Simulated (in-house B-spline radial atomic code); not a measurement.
# Am¹⁶⁺: excited configurations

Wanted: excitation energies of Am¹⁶⁺ as differences of total energies (ΔSCF).

The numbers are computed with in-house B-spline radial atomic code version 1 (Dirac-Hartree-Fock, average of configuration, Fermi nucleus, basis-set limit), except any that are marked as measured or tabulated.

## Step 1: Starting point

* element: americium (Z = 95)
* charge: +16
* electrons: 79
* configuration: [Xe] 4f14 5d10 6s1
* Hamiltonian: Dirac-Coulomb
* nucleus: Fermi, rms radius 5.905 fm

Outer shells as boxes (Hund's rule):

[Xe] 4f14 5d10 6s1
```
[Xe] core
4f [↑↓][↑↓][↑↓][↑↓][↑↓][↑↓][↑↓]
5d [↑↓][↑↓][↑↓][↑↓][↑↓]
6s [↑ ]
```

The boxes draw the filling by Hund's rule, which heavy ions in jj coupling don't follow; these runs average over all states of the configuration.

The run's settings:

```ini
Z = 95
electrons = 79.0
configuration = [Xe] 4f14 5d10 6s1
hamiltonian = dirac
method = hf
spin_polarised = False
nucleus = fermi
rms_radius = 5.9048
mass_number = 243
atomic_mass = 243.061379889
speed_of_light = 137.035999084
```

This reference run was done before. Its total energy is -30411.450915 hartree, and its levels are (the highest eight at most):

```
orbital  occupation  energy (eV)  <r> (bohr)
  4f5/2           6      -784.63      0.3293
  4f7/2           8      -770.85      0.3345
  5s1/2           2      -677.85      0.6236
  5p1/2           2      -603.08      0.6433
  5p3/2           4      -530.62      0.7103
  5d3/2           4      -414.75      0.7656
  5d5/2           6      -403.10      0.7874
  6s1/2           1      -304.99       1.176
```

## Step 2: Run with [Kr] 4d9 4f14 5s2 5p6 5d10 6s1 7f1

Settings: those of step 1 with these lines changed.

```diff
@@ -2,3 +2,3 @@
 electrons = 79.0
-configuration = [Xe] 4f14 5d10 6s1
+configuration = [Kr] 4d9 4f14 5s2 5p6 5d10 6s1 7f1
 hamiltonian = dirac
```

Main fields of the result record, rounded:

```text
status: converged
scf [iteration, energy, orbital gradient]:
  - [1, -30335.8594576, 2.29]
  - [2, -30367.7799507, 0.799]
  - [3, -30372.2035806, 0.231]
  - [4, -30372.5408647, 0.081]
  - [5, -30372.5693826, 0.026]
  - [6, -30372.5742507, 0.00387]
  - [7, -30372.5743073, 7.73e-05]
  - [8, -30372.5743074, 6.46e-06]
  - [9, -30372.5743074, 1.66e-07]
energy [hartree]: {"total": -30372.5743074, "kinetic": 37808.0190681, "nuclear": -77980.3481674, "coulomb": 10277.5000289, "exact_exchange": -477.745236948}
breit [hartree]: {"gaunt": 47.19769, "retardation": -4.956021, "frequency_dependence": -1.175684}
qed [hartree]: {"self_energy": 39.00623, "uehling": -10.21766, "wichmann_kroll": 0.564065}
total_with_corrections [hartree]: -30302.1171791
orbitals [hartree, bohr; first row names the columns]:
  - ["name", "occ", "eps", "<r>"]
  - ["1s1/2", 2.0, -4640.2427, 0.013016]
  - ["2s1/2", 2.0, -895.16384, 0.05377]
  - ["2p1/2", 2.0, -863.70613, 0.043392]
  - ["2p3/2", 4.0, -698.35059, 0.053999]
  - ["3s1/2", 2.0, -241.14558, 0.14002]
  - ["3p1/2", 2.0, -226.83334, 0.13141]
  - ["3p3/2", 4.0, -188.00272, 0.15033]
  - ["3d3/2", 4.0, -165.63331, 0.1297]
  - ["3d5/2", 6.0, -157.95467, 0.13526]
  - ["4s1/2", 2.0, -73.449094, 0.30259]
  - ["4p1/2", 2.0, -66.851198, 0.30041]
  - ["4p3/2", 4.0, -56.346786, 0.33576]
  - ["4d3/2", 3.6, -46.007175, 0.33248]
  - ["4d5/2", 5.4, -44.077109, 0.34311]
  - ["4f5/2", 6.0, -30.301868, 0.32639]
  - ["4f7/2", 8.0, -29.788625, 0.33138]
  - ["5s1/2", 2.0, -25.896802, 0.61732]
  - ["5p1/2", 2.0, -23.121092, 0.63571]
  - ["5p3/2", 4.0, -20.371552, 0.70083]
  - ["5d3/2", 4.0, -16.051138, 0.74976]
  - ["5d5/2", 6.0, -15.60178, 0.77064]
  - ["6s1/2", 1.0, -11.704237, 1.1525]
  - ["7f5/2", 0.42857, -4.1804762, 2.7321]
  - ["7f7/2", 0.57143, -4.1623296, 2.7453]
sum_r [bohr^k]: {"-1": 821.0396, "1": 29.94346, "2": 24.70304}
energy_minus_base [hartree]: 38.876608
energy_minus_base_with_corrections [hartree]: 38.8352021
```

Run time: 1.5 s. Hardware: 1 thread, shared host.

energy_minus_base is the energy less that of the reference run.

## Step 3: [Xe] 4f14 5d10 8g1

Settings: those of step 2 with these lines changed.

```diff
@@ -2,3 +2,3 @@
 electrons = 79.0
-configuration = [Kr] 4d9 4f14 5s2 5p6 5d10 6s1 7f1
+configuration = [Xe] 4f14 5d10 8g1
 hamiltonian = dirac
```

Results of the run:

```text
status: converged
scf [iteration, energy, orbital gradient]:
  - [1, -30371.1416559, 1.98]
  - [2, -30399.0445399, 0.577]
  - [3, -30402.4127941, 0.17]
  - [4, -30402.6706057, 0.0608]
  - [5, -30402.6935751, 0.0193]
  - [6, -30402.6971986, 0.00342]
  - [7, -30402.6972723, 8.26e-05]
  - [8, -30402.6972724, 6.22e-06]
  - [9, -30402.6972724, 1.65e-07]
energy [hartree]: {"total": -30402.6972723, "kinetic": 37833.8328338, "nuclear": -78104.1318013, "coulomb": 10350.4519608, "exact_exchange": -482.850265733}
breit [hartree]: {"gaunt": 47.24063, "retardation": -4.962256, "frequency_dependence": -1.175393}
qed [hartree]: {"self_energy": 38.98591, "uehling": -10.21218, "wichmann_kroll": 0.5637759}
total_with_corrections [hartree]: -30332.2183085
orbitals [hartree, bohr; first row names the columns]:
  - ["name", "occ", "eps", "<r>"]
  - ["1s1/2", 2.0, -4638.8554, 0.013016]
  - ["2s1/2", 2.0, -893.77142, 0.053774]
  - ["2p1/2", 2.0, -862.31081, 0.043395]
  - ["2p3/2", 4.0, -696.96794, 0.054004]
  - ["3s1/2", 2.0, -239.92573, 0.14007]
  - ["3p1/2", 2.0, -225.60557, 0.13145]
  - ["3p3/2", 4.0, -186.80408, 0.1504]
  - ["3d3/2", 4.0, -164.41116, 0.12963]
  - ["3d5/2", 6.0, -156.74127, 0.13519]
  - ["4s1/2", 2.0, -72.542621, 0.30334]
  - ["4p1/2", 2.0, -65.981216, 0.30121]
  - ["4p3/2", 4.0, -55.543008, 0.33685]
  - ["4d3/2", 4.0, -45.113476, 0.33221]
  - ["4d5/2", 6.0, -43.199617, 0.34285]
  - ["5s1/2", 2.0, -25.451378, 0.62328]
  - ["5p1/2", 2.0, -22.716948, 0.64226]
  - ["5p3/2", 4.0, -20.043064, 0.70824]
  - ["4f5/2", 6.0, -29.429895, 0.32917]
  - ["4f7/2", 8.0, -28.923169, 0.33431]
  - ["5d3/2", 4.0, -15.778238, 0.76243]
  - ["5d5/2", 6.0, -15.345739, 0.78386]
  - ["8g7/2", 0.44444, -2.4455449, 4.5748]
  - ["8g9/2", 0.55556, -2.4444932, 4.5779]
sum_r [bohr^k]: {"-1": 822.3425, "1": 31.19608, "2": 39.1667}
energy_minus_base [hartree]: 8.75364302
energy_minus_base_with_corrections [hartree]: 8.73407264
```

Wall time 1.6 s (1 thread, shared host).

## Step 4: [Xe] 4f14 5d10 10g1

Settings: those of step 3 with these lines changed.

```diff
@@ -2,3 +2,3 @@
 electrons = 79.0
-configuration = [Xe] 4f14 5d10 8g1
+configuration = [Xe] 4f14 5d10 10g1
 hamiltonian = dirac
```

Results of the run:

```text
status: converged
scf [iteration, energy, orbital gradient]:
  - [1, -30370.2424463, 1.98]
  - [2, -30398.1577697, 0.577]
  - [3, -30401.5135161, 0.17]
  - [4, -30401.7701271, 0.0608]
  - [5, -30401.7929734, 0.0193]
  - [6, -30401.7965711, 0.00341]
  - [7, -30401.7966442, 8.23e-05]
  - [8, -30401.7966442, 6.27e-06]
  - [9, -30401.7966442, 1.64e-07]
energy [hartree]: {"total": -30401.7966442, "kinetic": 37832.9543398, "nuclear": -78093.6155067, "coulomb": 10341.7003487, "exact_exchange": -482.835825895}
breit [hartree]: {"gaunt": 47.24092, "retardation": -4.962292, "frequency_dependence": -1.1754}
qed [hartree]: {"self_energy": 38.98595, "uehling": -10.21219, "wichmann_kroll": 0.5637762}
total_with_corrections [hartree]: -30331.3174027
orbitals [hartree, bohr; first row names the columns]:
  - ["name", "occ", "eps", "<r>"]
  - ["1s1/2", 2.0, -4638.9663, 0.013016]
  - ["2s1/2", 2.0, -893.88277, 0.053774]
  - ["2p1/2", 2.0, -862.42203, 0.043395]
  - ["2p3/2", 4.0, -697.07931, 0.054004]
  - ["3s1/2", 2.0, -240.03821, 0.14007]
  - ["3p1/2", 2.0, -225.71794, 0.13145]
  - ["3p3/2", 4.0, -186.91667, 0.1504]
  - ["3d3/2", 4.0, -164.52351, 0.12964]
  - ["3d5/2", 6.0, -156.85369, 0.13519]
  - ["4s1/2", 2.0, -72.656439, 0.30334]
  - ["4p1/2", 2.0, -66.094981, 0.30121]
  - ["4p3/2", 4.0, -55.656812, 0.33685]
  - ["4d3/2", 4.0, -45.227156, 0.33221]
  - ["4d5/2", 6.0, -43.313301, 0.34285]
  - ["5s1/2", 2.0, -25.562852, 0.62319]
  - ["5p1/2", 2.0, -22.827963, 0.64216]
  - ["5p3/2", 4.0, -20.15282, 0.70808]
  - ["4f5/2", 6.0, -29.543296, 0.32916]
  - ["4f7/2", 8.0, -29.036575, 0.3343]
  - ["5d3/2", 4.0, -15.886689, 0.76217]
  - ["5d5/2", 6.0, -15.4538, 0.78357]
  - ["10g7/2", 0.44444, -1.5445303, 7.6305]
  - ["10g9/2", 0.55556, -1.5439222, 7.6343]
sum_r [bohr^k]: {"-1": 822.2318, "1": 34.24819, "2": 81.14615}
energy_minus_base [hartree]: 9.65427119
energy_minus_base_with_corrections [hartree]: 9.63497853
```

It took 4.5 s on 1 thread, shared host.

## Step 5: Run with [Xe] 4f13 5d10 6s1 8s1

Settings: those of step 4 with these lines changed.

```diff
@@ -2,3 +2,3 @@
 electrons = 79.0
-configuration = [Xe] 4f14 5d10 10g1
+configuration = [Xe] 4f13 5d10 6s1 8s1
 hamiltonian = dirac
```

Results of the run:

```text
status: converged
scf [iteration, energy, orbital gradient]:
  - [1, -30351.3806595, 2.35]
  - [2, -30383.3577951, 0.647]
  - [3, -30387.4486605, 0.215]
  - [4, -30387.7760274, 0.075]
  - [5, -30387.8047078, 0.021]
  - [6, -30387.8098675, 0.00354]
  - [7, -30387.8099661, 0.00169]
  - [8, -30387.8099658, 0.00206]
  - [9, -30387.8099654, 0.00248]
  - [10, -30387.8099667, 3.27e-05]
  - [11, -30387.8099667, 1.33e-06]
  - [12, -30387.8099667, 1.74e-07]
energy [hartree]: {"total": -30387.8099667, "kinetic": 37826.2571686, "nuclear": -78012.8877724, "coulomb": 10277.6339969, "exact_exchange": -478.813359746}
breit [hartree]: {"gaunt": 47.26039, "retardation": -4.965836, "frequency_dependence": -1.175971}
qed [hartree]: {"self_energy": 39.01027, "uehling": -10.21807, "wichmann_kroll": 0.5640854}
total_with_corrections [hartree]: -30317.2965929
orbitals [hartree, bohr; first row names the columns]:
  - ["name", "occ", "eps", "<r>"]
  - ["1s1/2", 2.0, -4639.9054, 0.013016]
  - ["2s1/2", 2.0, -894.9382, 0.053776]
  - ["2p1/2", 2.0, -863.44726, 0.043398]
  - ["2p3/2", 4.0, -698.13095, 0.054008]
  - ["3s1/2", 2.0, -241.19005, 0.14005]
  - ["3p1/2", 2.0, -226.85582, 0.13144]
  - ["3p3/2", 4.0, -188.04975, 0.15037]
  - ["3d3/2", 4.0, -165.64742, 0.12961]
  - ["3d5/2", 6.0, -157.97966, 0.13515]
  - ["4s1/2", 2.0, -73.559385, 0.30252]
  - ["4p1/2", 2.0, -66.981435, 0.30034]
  - ["4p3/2", 4.0, -56.464239, 0.33562]
  - ["4d3/2", 4.0, -46.018742, 0.33058]
  - ["4d5/2", 6.0, -44.084204, 0.34106]
  - ["5s1/2", 2.0, -25.925635, 0.61711]
  - ["5p1/2", 2.0, -23.14648, 0.63551]
  - ["5p3/2", 4.0, -20.395659, 0.70066]
  - ["4f5/2", 5.5714, -30.414093, 0.32603]
  - ["4f7/2", 7.4286, -29.899123, 0.33102]
  - ["5d3/2", 4.0, -16.073416, 0.75127]
  - ["5d5/2", 6.0, -15.623772, 0.77229]
  - ["6s1/2", 1.0, -11.597497, 1.1479]
  - ["8s1/2", 1.0, -4.688263, 2.8324]
sum_r [bohr^k]: {"-1": 821.3822, "1": 30.0296, "2": 25.12756}
energy_minus_base [hartree]: 23.6409487
energy_minus_base_with_corrections [hartree]: 23.6557883
```

Run time: 1.6 s. Hardware: 1 thread, shared host.

## Step 6: [Kr] 4d9 4f14 5s2 5p6 5d10 6s1 6d1

Settings: those of step 5 with these lines changed.

```diff
@@ -2,3 +2,3 @@
 electrons = 79.0
-configuration = [Xe] 4f13 5d10 6s1 8s1
+configuration = [Kr] 4d9 4f14 5s2 5p6 5d10 6s1 6d1
 hamiltonian = dirac
```

Results of the run:

```text
status: converged
scf [iteration, energy, orbital gradient]:
  - [1, -30339.9362249, 2.28]
  - [2, -30370.8590205, 0.846]
  - [3, -30375.9367182, 0.228]
  - [4, -30376.3233186, 0.0764]
  - [5, -30376.3554873, 0.0258]
  - [6, -30376.3610934, 0.00426]
  - [7, -30376.3611593, 6.06e-05]
  - [8, -30376.3611593, 3.87e-06]
  - [9, -30376.3611593, 1.61e-07]
energy [hartree]: {"total": -30376.3611593, "kinetic": 37811.826969, "nuclear": -78010.811645, "coulomb": 10300.5134826, "exact_exchange": -477.889966005}
breit [hartree]: {"gaunt": 47.20142, "retardation": -4.956668, "frequency_dependence": -1.175677}
qed [hartree]: {"self_energy": 39.00586, "uehling": -10.21753, "wichmann_kroll": 0.5640583}
total_with_corrections [hartree]: -30305.9011926
orbitals [hartree, bohr; first row names the columns]:
  - ["name", "occ", "eps", "<r>"]
  - ["1s1/2", 2.0, -4639.92, 0.013016]
  - ["2s1/2", 2.0, -894.84519, 0.05377]
  - ["2p1/2", 2.0, -863.38613, 0.043393]
  - ["2p3/2", 4.0, -698.03236, 0.053999]
  - ["3s1/2", 2.0, -240.84108, 0.14003]
  - ["3p1/2", 2.0, -226.5278, 0.13141]
  - ["3p3/2", 4.0, -187.69901, 0.15034]
  - ["3d3/2", 4.0, -165.32753, 0.1297]
  - ["3d5/2", 6.0, -157.64957, 0.13526]
  - ["4s1/2", 2.0, -73.153668, 0.30261]
  - ["4p1/2", 2.0, -66.556059, 0.30042]
  - ["4p3/2", 4.0, -56.052792, 0.33579]
  - ["4d3/2", 3.6, -45.714086, 0.3325]
  - ["4d5/2", 5.4, -43.784464, 0.34314]
  - ["4f5/2", 6.0, -30.007151, 0.32646]
  - ["4f7/2", 8.0, -29.49409, 0.33146]
  - ["5s1/2", 2.0, -25.620051, 0.61755]
  - ["5p1/2", 2.0, -22.846287, 0.63597]
  - ["5p3/2", 4.0, -20.100057, 0.70127]
  - ["5d3/2", 4.0, -15.784293, 0.75069]
  - ["5d5/2", 6.0, -15.336329, 0.77171]
  - ["6s1/2", 1.0, -11.483483, 1.1584]
  - ["6d3/2", 0.4, -8.0430794, 1.4728]
  - ["6d5/2", 0.6, -7.9039414, 1.5005]
sum_r [bohr^k]: {"-1": 821.3603, "1": 28.71347, "2": 18.77091}
energy_minus_base [hartree]: 35.0897561
energy_minus_base_with_corrections [hartree]: 35.0511885
```

It took 1.4 s on 1 thread, shared host.

## Step 7: Energies above the reference

| net move | configuration | energy above the reference (eV) | with Breit, QED, recoil (eV) | largest <r> (bohr) |
| --- | --- | --- | --- | --- |
| 6s → 8g | [Xe] 4f14 5d10 8g1 | 238.20 | 237.67 | 4.58 |
| 6s → 10g | [Xe] 4f14 5d10 10g1 | 262.71 | 262.18 | 7.63 |
| 4f → 8s | [Xe] 4f13 5d10 6s1 8s1 | 643.30 | 643.71 | 2.83 |
| 4d → 6d | [Kr] 4d9 4f14 5s2 5p6 5d10 6s1 6d1 | 954.84 | 953.79 | 1.50 |
| 4d → 7f | [Kr] 4d9 4f14 5s2 5p6 5d10 6s1 7f1 | 1057.89 | 1056.76 | 2.75 |

Quantum defects of the promoted electron, δ = n − ζ/√(−2ε) with ζ = 17 and ε its orbital energy in hartree:

| promotion | δ |
| --- | --- |
| 6s → 8g | 0.312 |
| 6s → 10g | 0.327 |
| 4f → 8s | 2.448 |
| 4d → 7f | 1.113 |

What this shows: At the bottom stands 6s → 8g (238.20 eV), at the top 4d → 7f (1057.89 eV). Koopmans' estimate of the ionisation threshold is 304.99 eV; 3 configurations exceed it by over 2 % and could autoionise. Of those tabulated, the defect is largest for 8s (2.45) and least for 8g (0.31). Two partly filled shells share a symmetry and can mix in the average, which may lower the energy, for: 4f → 8s; 4d → 6d. These are averages over configurations, without correlation, not spectroscopic levels.
